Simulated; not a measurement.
# C₃₉H₂₇F₃O: single points with varied inputs, part 2 of 2

Gaussian basis; the settings change from run to run. The steps go on from the part before.

### 4 BLYP/STO-3G

Options: charge +1, multiplicity 2, restricted open-shell orbitals, atoms shaken by 0.08 Å, a point charge of 0.50 e beside it, the search for lower states set to light.

in.yaml reads:

```yaml
crystal:
  periodic: [false, false, false]
  atoms:
    - {symbol: C, position_ang: [14.515496, -0.090966, 0.285872]}
    - {symbol: O, position_ang: [13.615641, 1.032836, -0.174029]}
    - {symbol: C, position_ang: [12.107801, 0.843783, -0.133955]}
    - {symbol: C, position_ang: [11.505860, 2.012245, -0.285299]}
    - {symbol: C, position_ang: [10.042439, 1.890745, -0.216559]}
    - {symbol: C, position_ang: [9.550518, 0.874555, 0.007571]}
    - {symbol: C, position_ang: [8.043579, 0.571356, -0.191300]}
    - {symbol: C, position_ang: [7.344284, -0.647913, -0.526248]}
    - {symbol: C, position_ang: [5.764224, -0.774278, -0.275493]}
    - {symbol: C, position_ang: [5.107875, 0.321636, -0.067975]}
    - {symbol: C, position_ang: [3.514130, 0.351579, 0.019049]}
    - {symbol: C, position_ang: [2.948563, -0.921836, 0.192616]}
    - {symbol: C, position_ang: [1.578779, -1.018987, 0.266524]}
    - {symbol: C, position_ang: [0.740812, -0.037462, -0.107530]}
    - {symbol: C, position_ang: [-0.756104, -0.060989, 0.021334]}
    - {symbol: C, position_ang: [-1.304982, -1.105258, -0.311950]}
    - {symbol: C, position_ang: [-2.822241, -1.473919, -0.534878]}
    - {symbol: C, position_ang: [-3.687705, -0.204992, 0.010981]}
    - {symbol: C, position_ang: [-5.074194, -0.325522, -0.121011]}
    - {symbol: C, position_ang: [-5.833538, 0.868369, -0.079718]}
    - {symbol: C, position_ang: [-7.331371, 0.616963, -0.195903]}
    - {symbol: C, position_ang: [-7.932685, -0.497578, -0.162745]}
    - {symbol: C, position_ang: [-9.508904, -0.718162, 0.075317]}
    - {symbol: C, position_ang: [-10.179690, -1.748031, -0.476729]}
    - {symbol: C, position_ang: [-11.356234, -1.978693, -0.510687]}
    - {symbol: C, position_ang: [-12.305450, -0.890985, 0.051483]}
    - {symbol: C, position_ang: [-13.737489, -1.065105, -0.032044]}
    - {symbol: F, position_ang: [-14.357287, -2.277592, -0.301424]}
    - {symbol: C, position_ang: [-14.754605, -0.123218, 0.250976]}
    - {symbol: F, position_ang: [-14.496498, 1.193982, 0.569198]}
    - {symbol: F, position_ang: [-15.983414, -0.321565, 0.200751]}
    - {symbol: C, position_ang: [-11.528236, 0.342322, 0.319049]}
    - {symbol: C, position_ang: [-10.174876, 0.422710, 0.570161]}
    - {symbol: C, position_ang: [-7.209661, -1.696819, 0.191473]}
    - {symbol: C, position_ang: [-5.800426, -1.649716, 0.257017]}
    - {symbol: C, position_ang: [-2.829073, 0.942522, 0.401858]}
    - {symbol: C, position_ang: [-1.577148, 1.108790, 0.271709]}
    - {symbol: C, position_ang: [1.338538, 1.254720, -0.299496]}
    - {symbol: C, position_ang: [2.700201, 1.350750, -0.329531]}
    - {symbol: C, position_ang: [5.733144, 1.434892, 0.373306]}
    - {symbol: C, position_ang: [7.037221, 1.757472, 0.370893]}
    - {symbol: C, position_ang: [10.216935, -0.460371, 0.287145]}
    - {symbol: C, position_ang: [11.604722, -0.291015, 0.293789]}
    - {symbol: H, position_ang: [14.268982, -0.673280, -0.485209]}
    - {symbol: H, position_ang: [14.253039, -0.459456, 1.214226]}
    - {symbol: H, position_ang: [15.424773, 0.364533, 0.087241]}
    - {symbol: H, position_ang: [12.083534, 2.895667, -0.557642]}
    - {symbol: H, position_ang: [9.489853, 2.691415, -0.494690]}
    - {symbol: H, position_ang: [8.016862, -1.377644, -0.964864]}
    - {symbol: H, position_ang: [5.420557, -1.600392, -0.790051]}
    - {symbol: H, position_ang: [3.536695, -1.784594, 0.423212]}
    - {symbol: H, position_ang: [1.091999, -2.032497, 0.526275]}
    - {symbol: H, position_ang: [-0.755627, -1.932980, -0.906908]}
    - {symbol: H, position_ang: [-3.277489, -2.188359, -0.950053]}
    - {symbol: H, position_ang: [-5.495516, 1.826891, -0.338078]}
    - {symbol: H, position_ang: [-7.772666, 1.564977, -0.466616]}
    - {symbol: H, position_ang: [-9.471709, -2.662759, -0.932460]}
    - {symbol: H, position_ang: [-11.898895, -2.800392, -0.850014]}
    - {symbol: H, position_ang: [-12.132103, 1.092681, 0.784184]}
    - {symbol: H, position_ang: [-9.702160, 1.476535, 0.880620]}
    - {symbol: H, position_ang: [-7.643454, -2.601746, 0.365553]}
    - {symbol: H, position_ang: [-5.235605, -2.455317, 0.432160]}
    - {symbol: H, position_ang: [-3.594667, 1.692819, 0.849808]}
    - {symbol: H, position_ang: [-1.028014, 1.885307, 0.936940]}
    - {symbol: H, position_ang: [0.902779, 2.227243, -0.567344]}
    - {symbol: H, position_ang: [3.321966, 2.261185, -0.381943]}
    - {symbol: H, position_ang: [5.104521, 2.436320, 0.639462]}
    - {symbol: H, position_ang: [7.581450, 2.710900, 0.770605]}
    - {symbol: H, position_ang: [9.867010, -1.307488, 0.575391]}
    - {symbol: H, position_ang: [12.341136, -1.112053, 0.464958]}
basis:
  gaussian: {orbitals: STO-3G, point_charges: [{charge: 0.50, position_ang: [19.263, 0.530, 0.485]}]}
total_charge: 1
magnetization: {spin_polarized: false, initial_magnetization: 1}
hamiltonian: {xc: {name: BLYP}}
scf: {lower_state_search: light}
output: {forces: true}
```

On the command line:

```bash
dft run in.yaml --threads 2 --pin off --events-out ev --progress --plain --max-ram 32768MiB --backend cuda --devices 0, --max-vram 18GiB
```

Log:

```text
Functional definition: BLYP
  name "BLYP"
  cite "Becke, Phys. Rev. A 38, 3098 (1988) doi:10.1103/PhysRevA.38.3098"
  cite "Lee, Yang & Parr, Phys. Rev. B 37, 785 (1988) doi:10.1103/PhysRevB.37.785"
  parameter beta = 0.0042
  parameter a = 0.04918
  parameter b = 0.132
  parameter c = 0.2533
  parameter d = 0.349
  exchange = b88_x(beta = beta)
  correlation = lyp_c(a = a, b = b, c = c, d = d)
3489 factors; integrals over basis functions are off by at most 5.1e-5 eV
mean field evaluation 1: about -50377.7488 eV, gradient 3.0e1 eV
mean field evaluation 2: about -50376.3725 eV, gradient 3.0e1 eV
mean field evaluation 4: about -50373.2042 eV, gradient 4.4e1 eV
mean field evaluation 8: about -50380.3019 eV, gradient 2.1e1 eV
mean field evaluation 16: about -49914.2307 eV, gradient 2.4e2 eV
mean field evaluation 32: about -50382.4404 eV, gradient 3.9e0 eV
mean field evaluation 64: about -50382.6651 eV, gradient 4.8e-3 eV
mean field evaluation 96: about -50373.0445 eV, gradient 2.2e1 eV
mean field -50382.83461177 eV, -1851.5350212708 hartree, gradient 5.7e-5 eV, S^2 0.750000; 6 other end points of the search recorded, 0 dependent functions left out
the calculation of the forces begins
reference -50382.83556990 eV, -1851.5350564813 hartree; 148, 147 occupied and 94, 95 virtual orbitals, 3489 factors
Total energy: -50382.83556990 eV, -1851.5350564813 hartree
Atom 0 at    14.515496    -0.090966     0.285872 Å, force    -2.678112     3.470552    -0.503452 eV/Å
Atom 1 at    13.615641     1.032836    -0.174029 Å, force    -1.556768     2.432657    -0.022272 eV/Å
Atom 2 at    12.107801     0.843783    -0.133955 Å, force     9.023251     2.381587    -0.009691 eV/Å
Atom 3 at    11.505860     2.012245    -0.285299 Å, force    -3.425701     3.276204    -0.890155 eV/Å
Atom 4 at    10.042439     1.890745    -0.216559 Å, force    13.745433    18.765410    -3.951855 eV/Å
Atom 5 at     9.550518     0.874555     0.007571 Å, force   -13.249334   -25.794744     3.726713 eV/Å
Atom 6 at     8.043579     0.571356    -0.191300 Å, force    -4.351308     2.768205     2.525071 eV/Å
Atom 7 at     7.344284    -0.647913    -0.526248 Å, force    -1.414385     2.826061     1.816497 eV/Å
Atom 8 at     5.764224    -0.774278    -0.275493 Å, force     9.367141    -2.959281    -2.898170 eV/Å
Atom 9 at     5.107875     0.321636    -0.067975 Å, force    -7.494902     2.057027     1.413278 eV/Å
Atom 10 at     3.514130     0.351579     0.019049 Å, force     4.919875    -5.416684    -0.538107 eV/Å
Atom 11 at     2.948563    -0.921836     0.192616 Å, force     0.225380     0.111772     0.857853 eV/Å
Atom 12 at     1.578779    -1.018987     0.266524 Å, force    -0.806431    -6.114721     0.717159 eV/Å
Atom 13 at     0.740812    -0.037462    -0.107530 Å, force    -2.275287     5.728817     0.487166 eV/Å
Atom 14 at    -0.756104    -0.060989     0.021334 Å, force     5.806929     9.743997     1.892110 eV/Å
Atom 15 at    -1.304982    -1.105258    -0.311950 Å, force    -9.339222   -16.711588    -7.703582 eV/Å
Atom 16 at    -2.822241    -1.473919    -0.534878 Å, force     5.458993    15.121974     8.182175 eV/Å
Atom 17 at    -3.687705    -0.204992     0.010981 Å, force     7.737265    -5.575114    -2.914479 eV/Å
Atom 18 at    -5.074194    -0.325522    -0.121011 Å, force    -3.418085    -0.734807     2.961031 eV/Å
Atom 19 at    -5.833538     0.868369    -0.079718 Å, force    -4.677576    -4.338492    -1.025700 eV/Å
Atom 20 at    -7.331371     0.616963    -0.195903 Å, force     6.993564     9.818435    -0.758920 eV/Å
Atom 21 at    -7.932685    -0.497578    -0.162745 Å, force    -6.528636    -9.383743     2.555586 eV/Å
Atom 22 at    -9.508904    -0.718162     0.075317 Å, force     6.328553     5.668670     0.197851 eV/Å
Atom 23 at   -10.179690    -1.748031    -0.476729 Å, force    16.653559    -5.280538    -2.898273 eV/Å
Atom 24 at   -11.356234    -1.978693    -0.510687 Å, force   -17.989530     1.141682     2.023420 eV/Å
Atom 25 at   -12.305450    -0.890985     0.051483 Å, force     4.158622    -0.281641    -1.910659 eV/Å
Atom 26 at   -13.737489    -1.065105    -0.032044 Å, force    -0.669798    -0.502271     0.212185 eV/Å
Atom 27 at   -14.357287    -2.277592    -0.301424 Å, force     0.677943    -0.923097    -0.360021 eV/Å
Atom 28 at   -14.754605    -0.123218     0.250976 Å, force     7.089893     3.317123     0.772862 eV/Å
Atom 29 at   -14.496498     1.193982     0.569198 Å, force     0.678275     0.526061     0.160306 eV/Å
Atom 30 at   -15.983414    -0.321565     0.200751 Å, force    -8.243941    -2.061682    -0.495721 eV/Å
Atom 31 at   -11.528236     0.342322     0.319049 Å, force    -4.240494    -1.089961     2.031761 eV/Å
Atom 32 at   -10.174876     0.422710     0.570161 Å, force     1.028236     1.959036    -0.513790 eV/Å
Atom 33 at    -7.209661    -1.696819     0.191473 Å, force     4.797398     2.763292    -0.932236 eV/Å
Atom 34 at    -5.800426    -1.649716     0.257017 Å, force    -3.079932     6.459950    -2.653573 eV/Å
Atom 35 at    -2.829073     0.942522     0.401858 Å, force   -12.598719     0.340527     1.144644 eV/Å
Atom 36 at    -1.577148     1.108790     0.271709 Å, force     9.047576     2.151374     3.191352 eV/Å
Atom 37 at     1.338538     1.254720    -0.299496 Å, force    -0.835237     0.843566    -1.168926 eV/Å
Atom 38 at     2.700201     1.350750    -0.329531 Å, force     1.646751     4.198460     0.317491 eV/Å
Atom 39 at     5.733144     1.434892     0.373306 Å, force    -1.246126     9.153655     2.117997 eV/Å
Atom 40 at     7.037221     1.757472     0.370893 Å, force     6.564773    -2.466602    -1.112382 eV/Å
Atom 41 at    10.216935    -0.460371     0.287145 Å, force     5.118330     9.410426    -1.908251 eV/Å
Atom 42 at    11.604722    -0.291015     0.293789 Å, force    -2.489530    -7.392903     1.337472 eV/Å
Atom 43 at    14.268982    -0.673280    -0.485209 Å, force    -0.342321    -5.107678    -3.857891 eV/Å
Atom 44 at    14.253039    -0.459456     1.214226 Å, force    -0.190399    -1.297156     3.425765 eV/Å
Atom 45 at    15.424773     0.364533     0.087241 Å, force     3.394417     0.974723     0.338775 eV/Å
Atom 46 at    12.083534     2.895667    -0.557642 Å, force    -0.053903     0.710133    -0.087061 eV/Å
Atom 47 at     9.489853     2.691415    -0.494690 Å, force    -2.313770     3.937238    -1.109957 eV/Å
Atom 48 at     8.016862    -1.377644    -0.964864 Å, force    -0.261800    -1.546552    -0.323670 eV/Å
Atom 49 at     5.420557    -1.600392    -0.790051 Å, force    -1.701850    -3.045219    -0.996961 eV/Å
Atom 50 at     3.536695    -1.784594     0.423212 Å, force     0.909076    -1.095399     0.344570 eV/Å
Atom 51 at     1.091999    -2.032497     0.526275 Å, force     0.839975     1.255499    -0.291375 eV/Å
Atom 52 at    -0.755627    -1.932980    -0.906908 Å, force     0.056909     0.949246     1.619458 eV/Å
Atom 53 at    -3.277489    -2.188359    -0.950053 Å, force    -4.089813    -8.053510    -4.448370 eV/Å
Atom 54 at    -5.495516     1.826891    -0.338078 Å, force     1.075077     2.315121    -0.325248 eV/Å
Atom 55 at    -7.772666     1.564977    -0.466616 Å, force    -1.344301     0.746693     0.097974 eV/Å
Atom 56 at    -9.471709    -2.662759    -0.932460 Å, force    -1.650446     2.712748     1.126887 eV/Å
Atom 57 at   -11.898895    -2.800392    -0.850014 Å, force    -0.842145    -2.604876    -1.175630 eV/Å
Atom 58 at   -12.132103     1.092681     0.784184 Å, force    -1.088472     1.731495     0.112565 eV/Å
Atom 59 at    -9.702160     1.476535     0.880620 Å, force    -0.797869    -2.738781    -0.527931 eV/Å
Atom 60 at    -7.643454    -2.601746     0.365553 Å, force    -2.242769    -3.582823     0.813150 eV/Å
Atom 61 at    -5.235605    -2.455317     0.432160 Å, force     3.108715    -4.478985     1.121049 eV/Å
Atom 62 at    -3.594667     1.692819     0.849808 Å, force     1.956538    -0.232275    -0.467068 eV/Å
Atom 63 at    -1.028014     1.885307     0.936940 Å, force    -0.976694    -0.341268    -1.705375 eV/Å
Atom 64 at     0.902779     2.227243    -0.567344 Å, force    -1.377508    -0.240495     0.058699 eV/Å
Atom 65 at     3.321966     2.261185    -0.381943 Å, force    -1.065294     0.993225    -0.678594 eV/Å
Atom 66 at     5.104521     2.436320     0.639462 Å, force     0.766481    -2.774353    -0.348018 eV/Å
Atom 67 at     7.581450     2.710900     0.770605 Å, force    -1.468966    -1.459155    -0.688153 eV/Å
Atom 68 at     9.867010    -1.307488     0.575391 Å, force    -4.030924    -7.051396     2.297251 eV/Å
Atom 69 at    12.341136    -1.112053     0.464958 Å, force    -0.786387    -0.092714     0.199309 eV/Å
Dipole moment:    -2.589483    -0.208025     0.061581 e Å
```

Run time: 25 s. Hardware: 1 × H100 (card shared with other runs) with 2 threads of AMD EPYC 7R13, shared host.

Largest force 29.237 eV/Å.

### 5 PBE0/cc-pVDZ

Options: atoms shaken by 0.15 Å, density fitting with def2-universal-jkfit, D3(BJ) dispersion.

in.yaml reads:

```yaml
crystal:
  periodic: [false, false, false]
  atoms:
    - {symbol: C, position_ang: [14.412020, 0.207531, 0.213399]}
    - {symbol: O, position_ang: [13.661406, 0.979639, -0.120113]}
    - {symbol: C, position_ang: [12.237945, 1.046327, 0.117586]}
    - {symbol: C, position_ang: [11.506059, 2.092569, -0.549843]}
    - {symbol: C, position_ang: [10.329320, 1.848848, -0.458198]}
    - {symbol: C, position_ang: [9.357449, 0.858572, 0.089430]}
    - {symbol: C, position_ang: [8.019338, 0.520133, -0.062684]}
    - {symbol: C, position_ang: [7.384502, -0.547769, -0.529241]}
    - {symbol: C, position_ang: [6.163982, -0.750808, -0.282870]}
    - {symbol: C, position_ang: [5.075618, 0.569054, 0.012531]}
    - {symbol: C, position_ang: [3.514907, 0.346634, -0.091607]}
    - {symbol: C, position_ang: [2.958676, -0.914753, 0.399869]}
    - {symbol: C, position_ang: [1.399657, -1.171330, 0.212989]}
    - {symbol: C, position_ang: [0.891019, -0.119020, -0.214520]}
    - {symbol: C, position_ang: [-0.570019, 0.013989, 0.085331]}
    - {symbol: C, position_ang: [-1.386859, -1.336073, -0.395700]}
    - {symbol: C, position_ang: [-2.792257, -0.930632, -0.350166]}
    - {symbol: C, position_ang: [-3.263812, -0.090058, 0.101332]}
    - {symbol: C, position_ang: [-5.184578, -0.222482, -0.107220]}
    - {symbol: C, position_ang: [-6.039905, 1.180462, -0.285921]}
    - {symbol: C, position_ang: [-7.463471, 0.889502, -0.218585]}
    - {symbol: C, position_ang: [-8.245972, -0.554285, -0.552098]}
    - {symbol: C, position_ang: [-9.307170, -0.687672, 0.110821]}
    - {symbol: C, position_ang: [-10.026404, -1.698513, -0.595734]}
    - {symbol: C, position_ang: [-11.394008, -1.965300, -0.305822]}
    - {symbol: C, position_ang: [-12.033093, -1.006226, 0.137744]}
    - {symbol: C, position_ang: [-13.947204, -0.938184, -0.151894]}
    - {symbol: F, position_ang: [-14.101371, -2.208128, -0.403369]}
    - {symbol: C, position_ang: [-15.063346, -0.046524, 0.199818]}
    - {symbol: F, position_ang: [-14.297397, 1.196303, 0.687109]}
    - {symbol: F, position_ang: [-15.865636, -0.467086, 0.256034]}
    - {symbol: C, position_ang: [-11.637191, 0.488274, 0.501059]}
    - {symbol: C, position_ang: [-10.200037, 0.533278, 0.438653]}
    - {symbol: C, position_ang: [-6.996198, -1.501191, 0.100099]}
    - {symbol: C, position_ang: [-5.969222, -1.429177, 0.263749]}
    - {symbol: C, position_ang: [-3.017257, 0.966741, 0.513531]}
    - {symbol: C, position_ang: [-1.482467, 0.938501, 0.438832]}
    - {symbol: C, position_ang: [1.259724, 1.039449, -0.403616]}
    - {symbol: C, position_ang: [2.853438, 1.591623, -0.268895]}
    - {symbol: C, position_ang: [5.889904, 1.554515, 0.320346]}
    - {symbol: C, position_ang: [7.365775, 1.737294, 0.426121]}
    - {symbol: C, position_ang: [10.187338, -0.243962, 0.431002]}
    - {symbol: C, position_ang: [11.611917, -0.399689, 0.657673]}
    - {symbol: H, position_ang: [14.357887, -0.826545, -0.628497]}
    - {symbol: H, position_ang: [14.627773, -0.663316, 1.232020]}
    - {symbol: H, position_ang: [15.724067, 0.077006, 0.174562]}
    - {symbol: H, position_ang: [11.672737, 3.143981, -0.533254]}
    - {symbol: H, position_ang: [9.545216, 2.659845, -0.430101]}
    - {symbol: H, position_ang: [7.817421, -1.426320, -0.712422]}
    - {symbol: H, position_ang: [5.163353, -1.872984, -0.603962]}
    - {symbol: H, position_ang: [3.408894, -2.092926, 0.511757]}
    - {symbol: H, position_ang: [0.867151, -1.915107, 0.527945]}
    - {symbol: H, position_ang: [-0.638929, -2.055045, -0.975711]}
    - {symbol: H, position_ang: [-3.467538, -1.991505, -0.945733]}
    - {symbol: H, position_ang: [-5.076379, 1.525396, -0.320724]}
    - {symbol: H, position_ang: [-7.945065, 1.632187, -0.510672]}
    - {symbol: H, position_ang: [-9.387235, -2.331482, -0.793340]}
    - {symbol: H, position_ang: [-12.071322, -2.753512, -0.901601]}
    - {symbol: H, position_ang: [-12.371683, 1.240342, 0.895990]}
    - {symbol: H, position_ang: [-9.890509, 1.360423, 1.080076]}
    - {symbol: H, position_ang: [-7.547021, -2.729692, 0.462389]}
    - {symbol: H, position_ang: [-5.109723, -2.577623, 0.361950]}
    - {symbol: H, position_ang: [-3.449588, 1.698201, 0.755782]}
    - {symbol: H, position_ang: [-1.129966, 2.141942, 0.839134]}
    - {symbol: H, position_ang: [0.718216, 2.134688, -0.667756]}
    - {symbol: H, position_ang: [3.220921, 2.163624, -0.544376]}
    - {symbol: H, position_ang: [5.180073, 2.412137, 0.431555]}
    - {symbol: H, position_ang: [7.331279, 2.354124, 0.770111]}
    - {symbol: H, position_ang: [9.849725, -1.144235, 0.546899]}
    - {symbol: H, position_ang: [12.115846, -1.173667, 0.548622]}
basis:
  gaussian: {orbitals: cc-pVDZ, fitting: {mean_field: def2-universal-jkfit}}
hamiltonian: {xc: {name: PBE0}, dispersion: d3bj}
scf: {omitted_lower_state_checks: [starts]}
```

Same command.

Log:

```text
Functional definition: PBE0
  name "PBE0"
  cite "Adamo & Barone, J. Chem. Phys. 110, 6158 (1999) doi:10.1063/1.478522"
  cite "Perdew, Burke & Ernzerhof, Phys. Rev. Lett. 77, 3865 (1996) doi:10.1103/PhysRevLett.77.3865"
  parent pbe
  parameter a = 0.25
  parameter kappa = 0.804
  parameter beta = 0.06672455060314922
  exchange = (1 - a)*pbe_x(kappa = kappa, mu = beta*pi^2/3) + a*exact_x
  correlation = pbe_c(beta = beta)
these checks for a lower state are left out or cut short: starts
3719 factors; integrals over basis functions are off by at most 3.4e-1 eV
mean field evaluation 1: about -50866.2524 eV, gradient 1.5e2 eV
mean field evaluation 2: about -48784.1856 eV, gradient 6.0e2 eV
mean field evaluation 4: about -50549.1229 eV, gradient 2.6e2 eV
mean field evaluation 8: about -50938.6940 eV, gradient 6.5e0 eV
mean field -50939.55970054 eV, -1871.9942909210 hartree, gradient 1.5e-5 eV, S^2 0.000000; 0 other end points of the search recorded, 0 dependent functions left out
reference -50939.55978122 eV, -1871.9942938861 hartree; 148, 148 occupied and 589, 589 virtual orbitals, 3719 factors
Total energy: -50941.92545893 eV, -1872.0812309386 hartree
Checks for a lower state left out: starts
```

Wall time 10 s (1 × H100 (card shared with other runs) with 2 threads of AMD EPYC 7R13, shared host).

### 6 All runs side by side

```
       level  charge  multiplicity              geometry  functions  energy (eV)  time
SVWN5/STO-3G       0             1                shaken        242   -49967.067   9 s
 PBE/cc-pVDZ      -1             2               relaxed        737   -51025.349  33 s
 BLYP/STO-3G       1             2  shaken, point charge        242   -50382.836  25 s
PBE0/cc-pVDZ       0             1                shaken        737   -50941.925  10 s
```

### 7 What came out

The summary covers parts 1 to 2.

| quantity | value |
| --- | --- |
| runs | 4 |
| quickest | SVWN5/STO-3G, 9 s |
| slowest | PBE/cc-pVDZ, 33 s |

The runs differ in state or geometry as well as level, so their energies can't be set against each other. Run time spans a factor of 4, from SVWN5/STO-3G to PBE/cc-pVDZ. The jobs differ in tasks and options as well as level.
